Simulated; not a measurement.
# SiGeHO (doublet): one geometry, many settings

Aim: run SiGeHO (doublet) at one geometry under a spread of methods and options, and see what each costs and gives.

The runs use an electronic-structure code, Gaussian basis; the settings change from run to run.

28 further runs of the same task are left out: 13 that didn't finish, 15 set aside as unsound or not needed. Runs told in other sessions of the task aren't counted.

## 1. The system

The geometry is a PBE0/def2-TZVP stationary point (not a proven minimum) of the parent state, kept for this charge and spin. No spin-orbit coupling is included. The filled d shell of Ge may be among the frozen orbitals whatever the setting's name suggests.

4 atoms, charge 0, spin multiplicity 2.

Atoms are counted from 1 here; the program's logs count them from 0.

Bond lengths: Ge1–Si2 2.367 Å, Ge1–H4 1.571 Å, Si2–O3 1.578 Å. Angles: Si2–Ge1–H4 126.9°, Ge1–Si2–O3 76.8°.

## 2. BCCD on ROHF/6-31G

Contents of in.yaml:

```yaml
crystal:
  periodic: [false, false, false]
  atoms:
    - {symbol: Ge, position_ang: [0.000000, -0.041029, 0.851607]}
    - {symbol: Si, position_ang: [0.000000, 0.618777, -1.421905]}
    - {symbol: O, position_ang: [0.000000, -0.956801, -1.503152]}
    - {symbol: H, position_ang: [0.000000, 0.902764, 2.107007]}
basis:
  gaussian: {orbitals: 6-31G}
magnetization: {spin_polarized: false, initial_magnetization: 1}
hamiltonian: {pseudopotentials: {relativity: none}}
correlation: {method: bccd, electrons: valence}
output: {forces: true}
```

Run with:

```console
> dft run in.yaml --threads 1 --pin off --events-out ev --progress --plain --max-ram 2393MiB
```

The program printed (excerpt; [...] marks lines left out):

```text
Functional definition: HF
  name "HF"
  cite "Fock, Z. Phys. 61, 126 (1930) doi:10.1007/BF01340294"
  parent pbe
[...]
498 factors; integrals over basis functions are off by at most 4.2e-4 eV
[...]
mean field -66373.73612944 eV, -2439.1898130227 hartree, gradient 2.8e-6 eV, S^2 0.750000; 19 other end points of the search recorded, 0 dependent functions left out
[...]
determinant -66373.73612944 eV, -2439.1898130227 hartree, with singles and doubles -66384.41646346 eV, -2439.5823080586 hartree
determinant -66373.58384391 eV, -2439.1842166325 hartree, with singles and doubles -66384.16272541 eV, -2439.5729833572 hartree
determinant -66373.40224672 eV, -2439.1775430592 hartree, with singles and doubles -66384.36758294 eV, -2439.5805117325 hartree
determinant -66373.17469197 eV, -2439.1691805761 hartree, with singles and doubles -66384.07473736 eV, -2439.5697498559 hartree
determinant -66372.15810213 eV, -2439.1318215886 hartree, with singles and doubles -66382.68855451 eV, -2439.5188085758 hartree
determinant -66371.65426936 eV, -2439.1133060758 hartree, with singles and doubles -66380.83178822 eV, -2439.4505736731 hartree
determinant -66370.35074486 eV, -2439.0654024341 hartree, with singles and doubles -66382.11415680 eV, -2439.4976998493 hartree
determinant -66370.24056353 eV, -2439.0613533450 hartree, with singles and doubles -66381.66134726 eV, -2439.4810594057 hartree
determinant -66373.73612944 eV, -2439.1898130227 hartree, with singles and doubles -66384.48033619 eV, -2439.5846553382 hartree
determinant -66373.58384391 eV, -2439.1842166325 hartree, with singles and doubles -66384.41716695 eV, -2439.5823339113 hartree
determinant -66373.40224672 eV, -2439.1775430592 hartree, with singles and doubles -66384.41519879 eV, -2439.5822615828 hartree
determinant -66373.17469197 eV, -2439.1691805761 hartree, with singles and doubles -66384.09632783 eV, -2439.5705432910 hartree
unrestricted determinant -66374.50829552 eV, -2439.2181896028 hartree, S^2 1.7817
15 core orbitals not correlated: weight in the atoms' cores, before any rotation towards them, 1.000 or more for the frozen orbitals, at most 0.000 for the correlated occupied ones
reference -66373.73612944 eV, -2439.1898130227 hartree; 13, 12 occupied and 25, 26 virtual orbitals, 498 factors
second order -10.66017866 eV of doubles, -0.04103364 eV of singles
cycle   1  -10.58308827 eV  change    1.6e-1 eV  update   7.0e-2
[...]
cycle  24  -10.65356058 eV  change    3.2e-7 eV  update   2.1e-7
WARN: the results are in doubt because among natural orbitals full CI differs from the method by -0.166 eV
[...]
Total energy: -66384.38969002 eV, -2439.5813241527 hartree
Atom 0 at     0.000000    -0.041029     0.851607 Å, force    -0.000000    -1.639624     2.895778 eV/Å
Atom 1 at     0.000000     0.618777    -1.421905 Å, force     0.000000     3.713499    -2.068122 eV/Å
Atom 2 at     0.000000    -0.956801    -1.503152 Å, force     0.000000    -3.260706    -1.543982 eV/Å
Atom 3 at     0.000000     0.902764     2.107007 Å, force     0.000000     1.186831     0.716325 eV/Å
Dipole moment:     0.000000     0.550541     0.330960 e Å
In doubt: among natural orbitals full CI differs from the method by -0.166 eV
```

Run time: 43 s. Hardware: 1 thread of Arm Neoverse V1, shared host.

From the report: correlation -10.6536 eV; largest double amplitude 0.07. The program marks this result as in doubt; its last lines say why.

## 3. CCSD(T)/cc-pVDZ

in.yaml, as its differences from that of step 2:

```diff
@@ -8,6 +8,6 @@
 basis:
-  gaussian: {orbitals: 6-31G}
+  gaussian: {orbitals: cc-pVDZ}
 magnetization: {spin_polarized: false, initial_magnetization: 1}
-hamiltonian: {pseudopotentials: {relativity: none}}
-correlation: {method: bccd, electrons: valence}
-output: {forces: true}
+hamiltonian: {xc: {name: PBE0}}
+correlation: {method: ccsd_t, electrons: valence}
+scf: {lower_state_search: full}
```

Launched as before.

The program printed (excerpt; [...] marks lines left out):

```text
Functional definition: PBE0
  name "PBE0"
  cite "Adamo & Barone, J. Chem. Phys. 110, 6158 (1999) doi:10.1063/1.478522"
  cite "Perdew, Burke & Ernzerhof, Phys. Rev. Lett. 77, 3865 (1996) doi:10.1103/PhysRevLett.77.3865"
  parent pbe
[...]
683 factors; integrals over basis functions are off by at most 1.2e-3 eV
[...]
mean field -66442.67467270 eV, -2441.7232577591 hartree, gradient 1.5e-6 eV, S^2 0.750000; 9 other end points of the search recorded, 0 dependent functions left out
[...]
unrestricted determinant -66385.33967821 eV, -2439.6162355749 hartree, S^2 1.7447
15 core orbitals not correlated: weight in the atoms' cores, before any rotation towards them, 1.000 or more for the frozen orbitals, at most 0.000 for the correlated occupied ones
reference -66384.11819297 eV, -2439.5713468201 hartree; 13, 12 occupied and 36, 37 virtual orbitals, 683 factors
second order -10.99704908 eV of doubles, -0.56583274 eV of singles
cycle   1  -10.43243902 eV  change     1.1e0 eV  update   2.1e-1
[...]
cycle  16  -11.32295848 eV  change    1.6e-5 eV  update   7.9e-6
perturbative correction -0.59399639 eV, -0.0218289646 hartree
Total energy: -66396.03514783 eV, -2440.0092868337 hartree
```

It took 23 s on 1 thread of Arm Neoverse V1, shared host.

From the report: correlation -11.9170 eV; T1 0.018; largest double amplitude 0.07. The orbitals are Kohn-Sham ones, so correlation energy and T1 don't compare with those on Hartree-Fock orbitals.

## 4. CISD/cc-pVDZ

in.yaml, as its differences from that of step 3:

```diff
@@ -10,4 +10,3 @@
 magnetization: {spin_polarized: false, initial_magnetization: 1}
-hamiltonian: {xc: {name: PBE0}}
-correlation: {method: ccsd_t, electrons: valence}
-scf: {lower_state_search: full}
+correlation: {active_space: {ras: {orbitals: [12, 1, 36], electrons: 25, max_holes: 2, max_particles: 2}, fixed_orbitals: true}}
+accuracy: high
```

Launched as before.

The program printed (excerpt; [...] marks lines left out):

```text
Functional definition: HF
  name "HF"
  cite "Fock, Z. Phys. 61, 126 (1930) doi:10.1007/BF01340294"
  parent pbe
[...]
1338 factors; integrals over basis functions are off by at most 4.7e-9 eV
[...]
mean field -66384.75330559 eV, -2439.5946867785 hartree, gradient 1.3e-8 eV, S^2 0.750000; 14 other end points of the search recorded, 0 dependent functions left out
reference -66384.75330559 eV, -2439.5946867785 hartree; 28, 27 occupied and 36, 37 virtual orbitals, 1338 factors
state -66394.17588908 eV, -2439.9409603347 hartree
Total energy: -66394.17588908 eV, -2439.9409603347 hartree
```

It took 70 s on 1 thread of Arm Neoverse V1, shared host; peak memory 0.32 GiB.

From the report: 245,104 determinants.

## 5. HF (UHF)/cc-pVDZ

Contents of in.yaml:

```yaml
crystal:
  periodic: [false, false, false]
  atoms:
    - {symbol: Ge, position_ang: [0.000000, -0.041029, 0.851607]}
    - {symbol: Si, position_ang: [0.000000, 0.618777, -1.421905]}
    - {symbol: O, position_ang: [0.000000, -0.956801, -1.503152]}
    - {symbol: H, position_ang: [0.000000, 0.902764, 2.107007]}
basis:
  gaussian: {orbitals: cc-pVDZ, fitting: {mean_field: def2-universal-jkfit}}
magnetization: {spin_polarized: true, initial_magnetization: 1}
hamiltonian: {xc: hf}
output: {orbitals: {seedname: orbitals}}
```

The command is unchanged.

The program printed (excerpt; [...] marks lines left out):

```text
Functional definition: HF
  name "HF"
  cite "Fock, Z. Phys. 61, 126 (1930) doi:10.1007/BF01340294"
  parent pbe
[...]
489 factors; integrals over basis functions are off by at most 3.8e-1 eV
[...]
mean field -66385.33698611 eV, -2439.6161366421 hartree, gradient 9.4e-6 eV, S^2 1.744603; 10 other end points of the search recorded, 0 dependent functions left out
reference -66385.33698611 eV, -2439.6161366421 hartree; 28, 27 occupied and 36, 37 virtual orbitals, 489 factors
Total energy: -66385.33698611 eV, -2439.6161366421 hartree
```

Run time: 15 s. Hardware: 1 thread of Arm Neoverse V1, shared host.

From the report: ⟨S²⟩ of the determinant 1.745 (pure doublet: 0.75). The determinant of HF (⟨S²⟩ 1.74) is far from a pure spin state, so its energy mixes those of several spin states; that is harmless only where they are near-degenerate.

## 6. BCCD(T) on UHF/STO-3G

in.yaml, as its differences from that of step 5:

```diff
@@ -8,5 +8,5 @@
 basis:
-  gaussian: {orbitals: cc-pVDZ, fitting: {mean_field: def2-universal-jkfit}}
+  gaussian: {orbitals: STO-3G}
 magnetization: {spin_polarized: true, initial_magnetization: 1}
-hamiltonian: {xc: hf}
-output: {orbitals: {seedname: orbitals}}
+correlation: {method: bccd_t, electrons: all}
+accuracy: high
```

Launched as before.

The program printed (excerpt; [...] marks lines left out):

```text
Functional definition: HF
  name "HF"
  cite "Fock, Z. Phys. 61, 126 (1930) doi:10.1007/BF01340294"
  parent pbe
[...]
518 factors; integrals over basis functions are off by at most 2.4e-8 eV
[...]
mean field -65624.52699803 eV, -2411.6568852755 hartree, gradient 1.9e-8 eV, S^2 1.770330; 27 other end points of the search recorded, 0 dependent functions left out
determinant -65624.52699803 eV, -2411.6568852755 hartree, with singles and doubles -65627.66580089 eV, -2411.7722341531 hartree
determinant -65624.21681667 eV, -2411.6454863209 hartree, with singles and doubles -65627.53427801 eV, -2411.7674007765 hartree
determinant -65624.01168349 eV, -2411.6379478156 hartree, with singles and doubles -65627.48579080 eV, -2411.7656189042 hartree
determinant -65623.72354093 eV, -2411.6273587716 hartree, with singles and doubles -65627.19784634 eV, -2411.7550371406 hartree
[...]
determinant -65624.21681667 eV, -2411.6454863209 hartree, with singles and doubles -65627.66301541 eV, -2411.7721317885 hartree
determinant -65624.01168349 eV, -2411.6379478156 hartree, with singles and doubles -65627.62569277 eV, -2411.7707602067 hartree
determinant -65623.72354093 eV, -2411.6273587716 hartree, with singles and doubles -65627.47429198 eV, -2411.7651963306 hartree
determinant -65623.58326953 eV, -2411.6222038930 hartree, with singles and doubles -65627.34815579 eV, -2411.7605609110 hartree
reference -65624.52699803 eV, -2411.6568852755 hartree; 28, 27 occupied and 5, 6 virtual orbitals, 518 factors
second order -2.10930628 eV of doubles, -0.00000000 eV of singles
cycle   1  -3.11687337 eV  change    7.4e-2 eV  update   5.3e-2
[...]
cycle  48  -3.10918218 eV  change   6.4e-10 eV  update   6.0e-9
perturbative correction -0.26996603 eV, -0.0099210686 hartree
WARN: the results are in doubt because among natural orbitals full CI differs from the method by +0.096 eV
Total energy: -65627.90614624 eV, -2411.7810666818 hartree
In doubt: among natural orbitals full CI differs from the method by +0.096 eV
```

Wall time 55 s (1 thread of Arm Neoverse V1, shared host).

From the report: ⟨S²⟩ of the determinant 1.770 (pure doublet: 0.75); correlation -3.3791 eV; largest double amplitude 0.10. The determinant of BCCD(T) (⟨S²⟩ 1.77) is far from a pure spin state, so its energy mixes those of several spin states; that is harmless only where they are near-degenerate. The program marks this result as in doubt; its last lines say why.

(Part 1 of 2 ends here.)
